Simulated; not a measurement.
# HfB2: a jump of Ga

Aim: the barrier when Ga trades places with a neighbouring B vacancy in HfB2, in a supercell of 18 host sites. The ends are relaxed and joined by a climbing-image nudged elastic band.

Computed with an electronic-structure code (DFT PBE, scalar-relativistic, plane waves, PAW, unless a step's input says otherwise).

### 1 Starting point

It takes space group P6/mmm (No. 191, hexagonal). Conventional cell: a = 3.133 Å, b = 3.133 Å, c = 3.479 Å, α = 90.00°, β = 90.00°, γ = 120.00°. Around Hf (site symmetry 6/mmm) lie 12 B at 2.51 Å. Around B (site symmetry -6m2) lie 3 B at 1.81 Å and 6 Hf at 2.51 Å.

Coordinates:

```
CELL_PARAMETERS angstrom
3.13268 0.00000 0.00000
-1.56634 2.71298 0.00000
0.00000 0.00000 3.47921
ATOMIC_POSITIONS crystal
Hf 0.00000 0.00000 0.00000
B 0.33333 0.66667 0.50000
B 0.66667 0.33333 0.50000
```

The structure comes from the Materials Project (structure only).

### 2 A first look at the start

Contents of input.yaml:

```yaml
crystal:
  lattice:
    - [3.1326790839, 0.0, 0.0]
    - [-1.5663395419, 2.7129796685, 0.0]
    - [0.0, 0.0, 3.47921399]
  atoms:
    - { symbol: Hf, position: [0.0, 0.0, 0.0] }
    - { symbol: B, position: [0.33333333, 0.66666667, 0.5] }
    - { symbol: B, position: [0.66666667, 0.33333333, 0.5] }
basis:
  ecutwfc: 420
kpoints:
  mp_grid: { grid: [6, 6, 6] }
hamiltonian:
  xc: pbe
scf:
  occupations: { method: gaussian, width: 0.1 }
output:
  forces: true
  stress: true
  eigenvalues: true
```

Started as:

```bash
> dft run input.yaml --threads 4 --pin off --max-ram 8192MiB --backend cpu --events-out ev --progress --plain --runs-dir out
```

Log (excerpt; [...] marks lines left out):

```text
[...]
SCF converged after 6 iterations
Free energy (F): -16036.156475 eV
[...]
E sigma→0 (E₀):  -16036.153855 eV
Entropy (-TS):   -0.005240 eV (-1.747 meV/atom)
Fermi energy:    20.220947 eV
[...]
--- Forces (eV/Å), atoms counted from 1 ---
  atom   1  Hf    -0.00000000     0.00000000     0.00000000
  atom   2  B     -0.00000000     0.00000000    -0.00000000
  atom   3  B      0.00000000    -0.00000000     0.00000000
[...]
--- Stress (GPa, compression-positive) ---
        3.999282       0.000000      -0.000000
       -0.000000       3.999282      -0.000000
       -0.000000      -0.000000       0.695013
  P = ⅓ Tr σ = 2.8979 GPa (28.979 kbar)
--- Band table (eV; the first three rows and the last of 28) ---
  k-point 0: bands = ["-41.1523", "-10.0438", "-9.5246", "-9.5246", "6.8257", "8.8674", "8.9024", "8.9024", "8.9028", "8.9096", "8.9096", "9.0149", "17.5818", "17.7027", "17.7027", "17.8480", "24.6386", "24.6386", "25.2602", "25.2602"]
[...]
```

It took 0.47 s on 4 threads of Arm Neoverse V1, shared host; peak memory 0.3 GiB.

Read-out: pressure 2.9 GPa, largest force 0.00 eV/Å, gap on this mesh none (metal). By this gap the next run takes a mesh of 18×18×12.

### 3 Full relaxation

input.yaml: that of step 2 with these lines changed.

```diff
@@ -12,3 +12,3 @@
 kpoints:
-  mp_grid: { grid: [6, 6, 6] }
+  mp_grid: { grid: [18, 18, 12] }
 hamiltonian:
@@ -21 +21,6 @@
   eigenvalues: true
+relax:
+  adjacent_minimum: "off"
+  f_tol: 0.005
+  max_steps: 80
+  cell: { stress_tol: 0.05 }
```

Started as:

```bash
> dft run input.yaml --threads 4 --pin off --max-ram 8192MiB --backend cpu --events-out ev --progress --plain --runs-dir out
```

Log:

```text
Warning: RAYON_NUM_THREADS=4 ignored (pool sized by the plan → 4); use --threads N
Engine: dft, aarch64-unknown-linux-gnu
Pseudopotentials: kind: paw
Pseudopotential: Hf, paw, valence charge 26, recommended cutoff 420 eV (normal), Hf.paw
Pseudopotential: B, paw, valence charge 3, recommended cutoff 420 eV (normal), B.paw
Functional definition: PBE
  parameter kappa = 0.804
  parameter beta = 0.06672455060314922
  exchange = pbe_x(kappa = kappa, mu = beta*pi^2/3)
  correlation = pbe_c(beta = beta)
Crystal: 3 atoms, lattice volume = 29.569 Å³
Basis set: ecut = 420 eV, 563 PW (Γ), exchange–correlation on 48×48×48 points (8 copies of the dense FFT grid, shifted against one another)
Bands: 20, of which v1, the nominal top of the filled ones, is band 16 counted from 1 (15 counted from 0)
Symmetry: 24 space group operations
Space group: P6/mmm (ITA 191), of the structure as read, at distance tolerance 3.1e-5 Å
k-points: 259 of 3888
Non-local potential: Hf, projectors of the file, l = 0: 3, l = 1: 2, l = 2: 2, l = 3: 3
Non-local potential: B, projectors of the file, l = 0: 2, l = 1: 2, l = 2: 1
PAW form: soft (Blöchl's): semilocal exchange-correlation on the pseudo side does not see the compensation charge
PAW one-centre angular grid: Hf, 590 points (default); XC on 64 Gauss nodes
PAW one-centre angular grid: B, 110 points (default); XC on 64 Gauss nodes
Initial density: superposition of atomic densities (neutral atoms: chi_scale 0, normalization atom), corrected by the library's trained network
Initial wavefunctions: pseudopotential atomic-orbital guess
Functional: x = pbe(κ = 0.804, μ = 0.2195149727645171), c = pbe(β = 0.06672455060314922)
SCF iter   1: F=—  HF=-16036.213305 eV  |F-HF|=—  |Δ(HF+E_count)|=         —  Δρ=1.71e-3  dr2=1.25e-3  ethr=1.77e-3  ⟨swp⟩=4.0  Hψ=20082  notcnv=0
preconditioner: auto → none  [metal: Δε(μ)=0.093 eV  Ē_g=17.471 eV  σ=0.100 eV  W_gap=0.49  n_scr=8 (ndim 8)  ℏωp=37.4 eV  f_vac=0.000  D(μ)=0.22/eV (n_scr^D=0)  sad-step TF]
SCF iter   2: F=—  HF=-16036.212999 eV  |F-HF|=—  |Δ(HF+E_count)|=   3.06e-4  Δρ=9.88e-4  dr2=5.08e-4  ethr=3.89e-6  ⟨swp⟩=2.1  Hψ=9163  notcnv=0
SCF iter   3: F=—  HF=-16036.212929 eV  |F-HF|=—  |Δ(HF+E_count)|=   7.01e-5  Δρ=6.40e-4  dr2=2.03e-4  ethr=1.59e-6  ⟨swp⟩=2.0  Hψ=8615  notcnv=0  defer=1
SCF iter   4: F=—  HF=-16036.212823 eV  |F-HF|=—  |Δ(HF+E_count)|=   1.06e-4  Δρ=7.09e-5  dr2=1.59e-6  ethr=6.34e-7  ⟨swp⟩=2.0  Hψ=9302  notcnv=0  defer=1
SCF iter   5: F=—  HF=-16036.212839 eV  |F-HF|=—  |Δ(HF+E_count)|=   1.67e-5  Δρ=1.70e-5  dr2=5.28e-8  ethr=4.97e-9  ⟨swp⟩=2.0  Hψ=8330  notcnv=0  defer=1
SCF iter   6: F=-16036.212839 eV  HF=-16036.212839 eV  |F-HF|=4.97e-9  |Δ(HF+E_count)|=   1.01e-8  Δρ=4.28e-6  dr2=6.60e-9  ethr=1.65e-10  ⟨swp⟩=2.7  Hψ=19301  notcnv=0
SCF 1 converged in 6 iterations: F = -16036.212839 eV  dr2 = 6.60e-9
relax step   1: F+E_penalty+E_count = -16036.21283918 eV  Δ(F+E_penalty+E_count) = +0.000e0 eV  max|allowed force component| = 1.542e-16 eV/Å  Δτ_max = 0.0000 Å  P = +2.648 GPa  Ω = 29.569 Å³  (6 SCF iters, dr2 threshold 1.00e-7 eV, accepted)
[... 11 lines left out ...]
relax step   2: F+E_penalty+E_count = -16036.21476341 eV  Δ(F+E_penalty+E_count) = -1.924e-3 eV  max|allowed force component| = 2.344e-16 eV/Å  Δτ_max = 0.0000 Å  P = -0.550 GPa  Ω = 29.944 Å³  energy of the carried Pulay correction = -4.488e-4 eV  (5 SCF iters, dr2 threshold 3.00e-7 eV, accepted)
[... 8 lines left out ...]
relax step   3: F+E_penalty+E_count = -16036.21506426 eV  Δ(F+E_penalty+E_count) = -3.008e-4 eV  max|allowed force component| = 2.652e-16 eV/Å  Δτ_max = 0.0000 Å  P = -0.011 GPa  Ω = 29.871 Å³  energy of the carried Pulay correction = -3.702e-4 eV  (4 SCF iters, dr2 threshold 3.00e-7 eV, accepted)
[... 6 lines left out ...]
relax step   4: F+E_penalty+E_count = -16036.21507998 eV  Δ(F+E_penalty+E_count) = -1.572e-5 eV  max|allowed force component| = 1.850e-16 eV/Å  Δτ_max = 0.0000 Å  P = +0.004 GPa  Ω = 29.871 Å³  energy of the carried Pulay correction = -3.683e-4 eV  (3 SCF iters, dr2 threshold 7.82e-8 eV, accepted)
[... 9 lines left out ...]
relax step   5: F+E_penalty+E_count = -16036.21546110 eV  Δ(F+E_penalty+E_count) = -3.811e-4 eV  max|allowed force component| = 1.850e-16 eV/Å  Δτ_max = 0.0000 Å  P = +0.016 GPa  Ω = 29.871 Å³  stress off target by 1.94e-2 GPa  SCF on the basis re-selected at this cell (its energy is not comparable with the rows above)  (5 SCF iters)
basis re-selected at this cell: Δ(F+E_penalty+E_count) = -3.811e-4 eV, ΔP = +0.013 GPa vs the last step (what re-selecting the basis moved, of the pressure what is left beyond the Pulay correction that the steps carried, after the strain that the cell walked since its last selection, with what the two solves' SCF thresholds leave and, on support functions, any second-order correction that the steps lacked; it is no measure of the basis error at this ecutwfc). This SCF's stress stands 1.94e-2 GPa from its target on what of the cell is left free (relax.cell.stress_tol is 5.00e-2 GPa) and its largest allowed force component is 1.85e-16 eV/Å (relax.f_tol is 5.00e-3 eV/Å): within both
SCF converged after 5 iterations
Free energy (F): -16036.215461 eV
Harris-Foulkes:  -16036.215461 eV  (|F-HF|=4.73e-11)
Internal energy: -16036.214318 eV  (E = F + TS)
E sigma→0 (E₀):  -16036.214890 eV
Entropy (-TS):   -0.001143 eV (-0.381 meV/atom)
Fermi energy:    20.487457 eV
--- Per-component energies (eV) ---
  E_band       = 124.866235
  E_kinetic    = 525.442313
  E_local      = -5290.049361  (includes V_loc(G=0)·N_el)
  E_nonlocal   = -1221.881221
  E_hartree    = 2520.462529
  E_xc         = -366.857096
  E_vxc        = -346.098275  (∫ρ·V_xc dr)
  E_paw        = -7085.345846  (= ΣΔE_a)
  E_vpaw       = 1416.527713  (= ΣTr[D̂ρ^β])
  E_aug_tail   = -0.000007  (compensation charges beyond the density's cutoff)
  E_ewald      = -5117.985630
  E_smearing   = -0.001143  (= −TS)
  E_closure    = 0.000000  (closes the sum)
  Σ components = -16036.215461   (vs F -16036.215461, Δ=0.00e0)
--- Forces (eV/Å), atoms counted from 1 ---
  atom   1  Hf     0.00000000     0.00000000     0.00000000
  atom   2  B     -0.00000000    -0.00000000     0.00000000
  atom   3  B      0.00000000     0.00000000    -0.00000000
  max |Σ_I F_I| component: 5.27e-31 eV/Å
--- Stress (GPa, compression-positive) ---
        0.019399      -0.000000      -0.000000
       -0.000000       0.019399       0.000000
       -0.000000      -0.000000       0.010279
  P = ⅓ Tr σ = 0.0164 GPa (0.164 kbar)
--- Band table (eV; the first three rows and the last of 259) ---
  k-point 0: bands = ["-41.4009", "-10.2663", "-9.7880", "-9.7880", "6.6808", "8.6228", "8.6439", "8.6547", "8.6547", "8.6585", "8.6585", "8.7519", "17.4032", "17.5007", "17.5007", "17.6563", "24.3804", "24.3804", "25.0054", "25.0054"]
  k-point 1: bands = ["-41.4004", "-10.2848", "-9.7867", "-9.7867", "6.7897", "8.6217", "8.6439", "8.6561", "8.6561", "8.6571", "8.6571", "8.7519", "16.4588", "17.5718", "17.5718", "18.5613", "23.5672", "23.5672", "24.7690", "24.7690"]
  k-point 2: bands = ["-41.3992", "-10.3351", "-9.7830", "-9.7830", "7.1051", "8.6193", "8.6438", "8.6532", "8.6532", "8.6600", "8.6600", "8.7519", "15.3686", "17.7819", "17.7819", "19.5578", "22.5808", "22.5808", "24.1473", "24.1473"]
  k-point 258: bands = ["-41.3407", "-10.3422", "-10.2720", "-10.2720", "8.6362", "8.6362", "8.6492", "8.6511", "8.6511", "8.6723", "8.7264", "11.3171", "11.3171", "14.9051", "17.2343", "17.2343", "24.8141", "25.7793", "27.2529", "27.2529"]
--- Relaxed structure (4 steps of the walk, 4 accepted, 1 SCFs on fresh bases) ---
  F+E_penalty+E_count = -16036.21546110 eV   max|allowed force component| = 1.850e-16 eV/Å   (the final SCF, on the basis selected at the relaxed cell)
  cell:  # Å, volume = 29.8714 Å³
    - [3.145389287335955, -2.898461196048654e-11, -1.62590044967823e-34]
    - [-1.572694643642876, 2.72398702763886, 2.2210213182590538e-34]
    - [-2.16690778954762e-34, 1.805756491289683e-34, 3.4863904578360234]
  atoms:
    - { symbol: Hf, position: [-3.507000147641335e-35, 1.1831578679929429e-35, -4.4627822014271026e-35] }
    - { symbol: B, position: [0.3333333333333333, 0.6666666666666666, 0.5000000000000001] }
    - { symbol: B, position: [0.6666666666666666, 0.33333333333333337, 0.5000000000000001] }
```

Run time: 11 s. Hardware: 4 threads of Arm Neoverse V1, shared host; peak memory 0.46 GiB.

Step by step:

| step | E - E(step 1) (eV/cell) | largest force component (eV/Å) | pressure (GPa) | volume (Å³) |
| --- | --- | --- | --- | --- |
| 1 | 0.0000 | 0.0000 | 2.65 | 29.57 |
| 2 | -0.0019 | 0.0000 | -0.55 | 29.94 |
| 3 | -0.0022 | 0.0000 | -0.01 | 29.87 |
| 4 | -0.0022 | 0.0000 | 0.00 | 29.87 |
| 5 | -0.0026 | 0.0000 | 0.02 | 29.87 |

Step 1 is the start. Step 5 repeats the geometry before it on a plane-wave basis chosen anew for that cell, so its energy need not be comparable with the rows above.

|  | before | after | change |
| --- | --- | --- | --- |
| a (Å) | 3.133 | 3.145 | +0.4 % |
| b (Å) | 3.133 | 3.145 | +0.4 % |
| c (Å) | 3.479 | 3.486 | +0.2 % |
| volume (Å³/atom) | 9.86 | 9.96 | +1.0 % |
| shortest distance (Å) | 1.809 | 1.816 | +0.4 % |
| space group (0.01 Å) | P6/mmm | P6/mmm | same |

Forces and stress were held to the start's 24 operations: a distortion of lower symmetry was not tested.

### 4 Changing settings: lower_state_search off

input.yaml: that of step 3 with these lines changed.

```diff
@@ -17,6 +17,7 @@
   occupations: { method: gaussian, width: 0.1 }
+  lower_state_search: "off"
 output:
   forces: true
+  eigenvalues: true
   stress: true
-  eigenvalues: true
 relax:
```

Started as:

```bash
> dft run input.yaml --threads 4 --pin off --max-ram 8192MiB --backend cpu --events-out ev --progress --plain --runs-dir out
```

Log (excerpt; [...] marks lines left out):

```text
Warning: RAYON_NUM_THREADS=4 ignored (pool sized by the plan → 4); use --threads N
[...]
[... 4 set-up lines as earlier in the session ...]
[...]
Crystal: 3 atoms, lattice volume = 29.569 Å³
[...]
  cell:  # Å, volume = 29.8714 Å³
    - [3.145389287335955, -2.898461196048654e-11, -1.62590044967823e-34]
    - [-1.572694643642876, 2.72398702763886, 2.2210213182590538e-34]
    - [-2.16690778954762e-34, 1.805756491289683e-34, 3.4863904578360234]
  atoms:
    - { symbol: Hf, position: [-3.507000147641335e-35, 1.1831578679929429e-35, -4.4627822014271026e-35] }
    - { symbol: B, position: [0.3333333333333333, 0.6666666666666666, 0.5000000000000001] }
    - { symbol: B, position: [0.6666666666666666, 0.33333333333333337, 0.5000000000000001] }
```

It took 11 s on 4 threads of Arm Neoverse V1, shared host; peak memory 0.45 GiB.

```
    run     ending  energy change  pressure (GPa)  gap (eV)  force (eV/Å)  cycles  time
 step 3  converged              0             0.0      0.00          0.00       -  11 s
variant  converged   0.0 meV/atom             0.0      0.00          0.00       -  11 s
```

The changed input (search for lower states) leaves the energy the same to the digits printed.

### 5 Relaxing the first end

The supercell's rows are 1 -1 0; -2 -1 0; 0 0 -2 in vectors of the relaxed cell. Atom 7 is the Ga that will move.

Contents of input.yaml:

```yaml
crystal:
  lattice:
    - [4.718083931, -2.7239870277, 0.0]
    - [-4.718083931, -2.7239870276, 0.0]
    - [0.0, 0.0, -6.9727809157]
  atoms:
    - { symbol: Hf, position: [0.6666666667, 0.3333333333, 0.0] }
    - { symbol: Hf, position: [0.6666666667, 0.3333333333, 0.5] }
    - { symbol: Hf, position: [0.0, 1.0, 0.0] }
    - { symbol: Hf, position: [0.0, 1.0, 0.5] }
    - { symbol: Hf, position: [0.3333333333, 0.6666666667, 0.0] }
    - { symbol: Hf, position: [0.3333333333, 0.6666666667, 0.5] }
    - { symbol: Ga, position: [1.0, 0.3333333333, 0.25] }
    - { symbol: B, position: [1.0, 0.3333333333, 0.75] }
    - { symbol: B, position: [0.3333333333, 1.0, 0.25] }
    - { symbol: B, position: [0.3333333333, 1.0, 0.75] }
    - { symbol: B, position: [0.6666666667, 0.6666666667, 0.25] }
    - { symbol: B, position: [0.6666666667, 0.6666666667, 0.75] }
    - { symbol: B, position: [0.3333333333, 0.3333333333, 0.25] }
    - { symbol: B, position: [0.3333333333, 0.3333333333, 0.75] }
    - { symbol: B, position: [0.6666666667, 1.0, 0.25] }
    - { symbol: B, position: [0.6666666667, 1.0, 0.75] }
    - { symbol: B, position: [1.0, 0.6666666667, 0.75] }
basis:
  ecutwfc: 420
  xc_grid: 2
kpoints:
  mp_grid: { grid: [5, 5, 3], shift: [0.0, 0.0, 0.0] }
hamiltonian:
  xc: pbe
scf:
  occupations: { method: gaussian, width: 0.1 }
output:
  forces: true
  stress: false
  eigenvalues: true
  write_density: true
  write_potential: true
  elf: true
  volumetric_format: npy
relax:
  adjacent_minimum: "off"
  f_tol: 0.02
  max_steps: 60
```

Started as:

```bash
> dft run input.yaml --threads 4 --pin off --max-ram 8192MiB --backend cpu --events-out ev --progress --plain --runs-dir out
```

Log (excerpt; [...] marks lines left out):

```text
Warning: RAYON_NUM_THREADS=4 ignored (pool sized by the plan → 4); use --threads N
[...]
[... 2 set-up lines as earlier in the session ...]
Pseudopotential: Ga, paw, valence charge 13, recommended cutoff 420 eV (normal), Ga.paw
[... 2 set-up lines as earlier in the session ...]
[...]
Crystal: 17 atoms, lattice volume = 179.228 Å³
[...]
relax step   4: F+E_penalty+E_count = -99682.45657052 eV  Δ(F+E_penalty+E_count) = -5.242e-2 eV  max|allowed force component| = 5.920e-2 eV/Å  Δτ_max = 0.0759 Å  (6 SCF iters, dr2 threshold 2.22e-5 eV, accepted)
[...]
relax step   5: F+E_penalty+E_count = -99682.45734401 eV  Δ(F+E_penalty+E_count) = -7.735e-4 eV  max|allowed force component| = 1.724e-2 eV/Å  Δτ_max = 0.0069 Å  (7 SCF iters, accepted)
SCF converged after 7 iterations
Free energy (F): -99682.457344 eV
[...]
E sigma→0 (E₀):  -99682.448843 eV
Entropy (-TS):   -0.017002 eV (-1.000 meV/atom)
Fermi energy:    20.063087 eV
[...]
```

(Part 1 of 3 ends here.)
